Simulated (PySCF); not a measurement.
**B2PH3Cl2 (SMILES PBB(Cl)Cl): PBE0/pc-1**

Aim: the vertical ionisation energy of B2PH3Cl2 at PBE0/pc-1, from 2 runs. 

The calculation is run with PySCF 2.14.0.

## Step 1: Starting point

The species is B2PH3Cl2 (8 atoms), meant as a singlet with charge 0. As SMILES, `PBB(Cl)Cl`. The shape is that of a GFN2-xTB optimisation. This is one conformer, not always the lowest.

Bond lengths: P1–B2 1.928 Å, B2–B3 1.693 Å, B3–Cl4 1.731 Å, B3–Cl5 1.726 Å, P1–H6 1.393 Å, P1–H7 1.393 Å, B2–H8 1.172 Å. Angles: P1–B2–B3 122.1°, B2–B3–Cl4 122.8°, B2–B3–Cl5 122.2°, Cl4–B3–Cl5 115.1°, P1–B2–H8 116.4°, B3–B2–H8 121.5°, B2–P1–H6 93.6°, B2–P1–H7 93.4°, H6–P1–H7 89.6°.

## Step 2: A single-point energy at PBE0/pc-1

job.py reads:

```python
from pyscf import gto, dft

molecule = gto.M(
    atom='''
P      1.288699    -2.048822     2.675002
B      1.567377     0.525155     0.110851
B     -0.903043     1.343973    -1.749244
Cl    -3.853643    -0.043237    -1.485589
Cl    -0.650897     3.627084    -4.066180
H     -1.039274    -1.173218     3.537397
H      0.044238    -3.728581     1.075953
H      3.546525     1.497665    -0.098190
''',
    spin=0,
    max_memory=1860,
    basis='pc-1',
    verbose=3,
    unit='bohr',
)

mf = dft.RKS(molecule)
mf.xc = 'pbe0'
mf.conv_tol = 1e-10
mf.grids.level = 4
mf.kernel()
if not mf.converged:
    mf = mf.newton().run(mf.mo_coeff, mf.mo_occ)

energy = mf.e_tot
print('Final energy', energy)
```

On the command line:

```
$ OMP_NUM_THREADS=1 python job.py
```

The log of the run:

```text
converged SCF energy = -1312.76657010387
Final energy -1312.766570103873
```

Wall time 19 s (1 thread of Arm Neoverse V1, shared host); peak memory 0.5 GiB.

## Step 3: The doublet cation, same level

run.py reads:

```python
from pyscf import gto, dft

mol = gto.M(
    atom='''
P      1.288699    -2.048822     2.675002
B      1.567377     0.525155     0.110851
B     -0.903043     1.343973    -1.749244
Cl    -3.853643    -0.043237    -1.485589
Cl    -0.650897     3.627084    -4.066180
H     -1.039274    -1.173218     3.537397
H      0.044238    -3.728581     1.075953
H      3.546525     1.497665    -0.098190
''',
    unit='bohr',
    verbose=4,
    basis='pc-1',
    max_memory=1860,
    charge=1,
    spin=1,
)

myscf = dft.UKS(mol)
myscf.xc = 'pbe0'
myscf.grids.level = 4
myscf.conv_tol = 1e-10
myscf.kernel()
if not myscf.converged:
    myscf = myscf.newton().run(myscf.mo_coeff, myscf.mo_occ)

energy = myscf.e_tot
print(f'total energy: {energy:.8f} hartree')
```

On the command line:

```
$ OMP_NUM_THREADS=1 python run.py
```

The log of the run:

```text
PySCF version 2.14.0

[INPUT] num. atoms = 8
[INPUT] num. electrons = 61
[INPUT] charge = 1
[INPUT] spin (= nelec alpha-beta = 2S) = 1
[INPUT] symmetry False subgroup None
[INPUT] Mole.unit = bohr
[INPUT] Symbol           X                Y                Z      unit          X                Y                Z       unit  Magmom
[INPUT]  1 P      0.681950142535  -1.084189911632   1.415550097565 AA    1.288699000000  -2.048822000000   2.675002000000 Bohr   0.0
[INPUT]  2 B      0.829420189320   0.277900058201   0.058659823008 AA    1.567377000000   0.525155000000   0.110851000000 Bohr   0.0
[INPUT]  3 B     -0.477869776081   0.711199883692  -0.925660061139 AA   -0.903043000000   1.343973000000  -1.749244000000 Bohr   0.0
[INPUT]  4 Cl    -2.039260054621  -0.022880035069  -0.786139843593 AA   -3.853643000000  -0.043237000000  -1.485589000000 Bohr   0.0
[INPUT]  5 Cl    -0.344439859056   1.919370194893  -2.151729791499 AA   -0.650897000000   3.627084000000  -4.066180000000 Bohr   0.0
[INPUT]  6 H     -0.549960116702  -0.620840229041   1.871909878377 AA   -1.039274000000  -1.173218000000   3.537397000000 Bohr   0.0
[INPUT]  7 H      0.023409741457  -1.973080094269   0.569369807621 AA    0.044238000000  -3.728581000000   1.075953000000 Bohr   0.0
[INPUT]  8 H      1.876740207958   0.792530187593  -0.051959910340 AA    3.546525000000   1.497665000000  -0.098190000000 Bohr   0.0

nuclear repulsion = 277.167961384604
number of shells = 21
number of NR pGTOs = 189
number of NR cGTOs = 97
basis = pc-1
ecp = {}

******** <class 'pyscf.dft.uks.UKS'> ********
method = UKS
initial guess = minao
damping factor = 0
level_shift factor = 0
DIIS = <class 'pyscf.scf.diis.CDIIS'>
diis_start_cycle = 1
diis_space = 8
diis_damp = 0
SCF conv_tol = 1e-10
SCF conv_tol_grad = None
SCF max_cycles = 50
direct_scf = True
direct_scf_tol = 1e-13
number electrons alpha = 31  beta = 30
XC library pyscf.dft.libxc version 7.0.0
    S. Lehtola, C. Steigemann, M. J.T. Oliveira, and M. A.L. Marques.,  SoftwareX 7, 1–5 (2018)
XC functionals = pbe0
radial grids:
    Treutler-Ahlrichs [JCP 102, 346 (1995); DOI:10.1063/1.469408] (M4) radial grids

becke partition: Becke, JCP 88, 2547 (1988); DOI:10.1063/1.454033
pruning grids: <function nwchem_prune>
grids dens level: 4
symmetrized grids: False
atomic radii adjust function: <function treutler_atomic_radii_adjust>
small_rho_cutoff = 0
Set gradient conv threshold to 1e-05
tot grids = 189792
init E= -1313.20801665451
[... the frontier-level lines of each cycle are left out ...]


cycle= 1 E= -1312.37208298348  delta_E= 0.836  |g|= 0.239  |ddm|=    2
cycle= 2 E= -1312.22816145746  delta_E= 0.144  |g|= 0.503  |ddm|=  1.1
cycle= 3 E= -1312.41052922322  delta_E= -0.182  |g|= 0.103  |ddm|= 0.87
cycle= 4 E= -1312.41774796956  delta_E= -0.00722  |g|= 0.0295  |ddm|= 0.193
cycle= 5 E= -1312.41827677778  delta_E= -0.000529  |g|= 0.016  |ddm|= 0.0639
cycle= 6 E= -1312.41849016689  delta_E= -0.000213  |g|= 0.00454  |ddm|= 0.0315
cycle= 7 E= -1312.41851058248  delta_E= -2.04e-05  |g|= 0.00248  |ddm|= 0.0115
cycle= 8 E= -1312.41851822553  delta_E= -7.64e-06  |g|= 0.000915  |ddm|= 0.0081
cycle= 9 E= -1312.4185194819  delta_E= -1.26e-06  |g|= 0.000333  |ddm|= 0.00357
cycle= 10 E= -1312.41851967688  delta_E= -1.95e-07  |g|= 8.66e-05  |ddm|= 0.00161
cycle= 11 E= -1312.41851969337  delta_E= -1.65e-08  |g|= 5.13e-05  |ddm|= 0.000458
cycle= 12 E= -1312.41851969671  delta_E= -3.33e-09  |g|= 2.31e-05  |ddm|= 0.000165
cycle= 13 E= -1312.41851969798  delta_E= -1.28e-09  |g|= 1.01e-05  |ddm|= 0.000163
cycle= 14 E= -1312.41851969807  delta_E= -8.23e-11  |g|= 5.92e-06  |ddm|= 2.23e-05
Extra cycle  E= -1312.41851969805  delta_E= 1.98e-11  |g|= 8.27e-06  |ddm|= 2.23e-05
converged SCF energy = -1312.41851969805  <S^2> = 0.75533562  2S+1 = 2.0053285
total energy: -1312.41851970 hartree
```

Run time: 45 s. Hardware: 1 thread of Arm Neoverse V1, shared host; peak memory 0.52 GiB.

## Step 4: Summary of results

At PBE0/pc-1:

```
                                          quantity           value
                    singlet B2PH3Cl2: total energy  -1312.76657 Eh
                   singlet B2PH3Cl2: dipole moment          0.28 D
                     singlet B2PH3Cl2: HOMO energy        -7.37 eV
                     singlet B2PH3Cl2: LUMO energy        -3.76 eV
                   singlet B2PH3Cl2: HOMO–LUMO gap         3.61 eV
                      doublet cation: total energy  -1312.41852 Eh
doublet cation: HOMO energy (highest over α and β)       -13.74 eV
 doublet cation: LUMO energy (lowest over α and β)       -11.47 eV
                              doublet cation: ⟨S²⟩           0.755
vertical ionisation energy (to the doublet cation)        9.471 eV
```

What this shows: Removing an electron at fixed nuclei costs 9.47 eV (914 kJ/mol). −ε(HOMO) before ionisation, 7.37 eV, is 2.10 eV below this ionisation energy. Mulliken charges (singlet B2PH3Cl2) run from -0.15 on Cl4 to +0.26 on B3; they depend strongly on the basis.
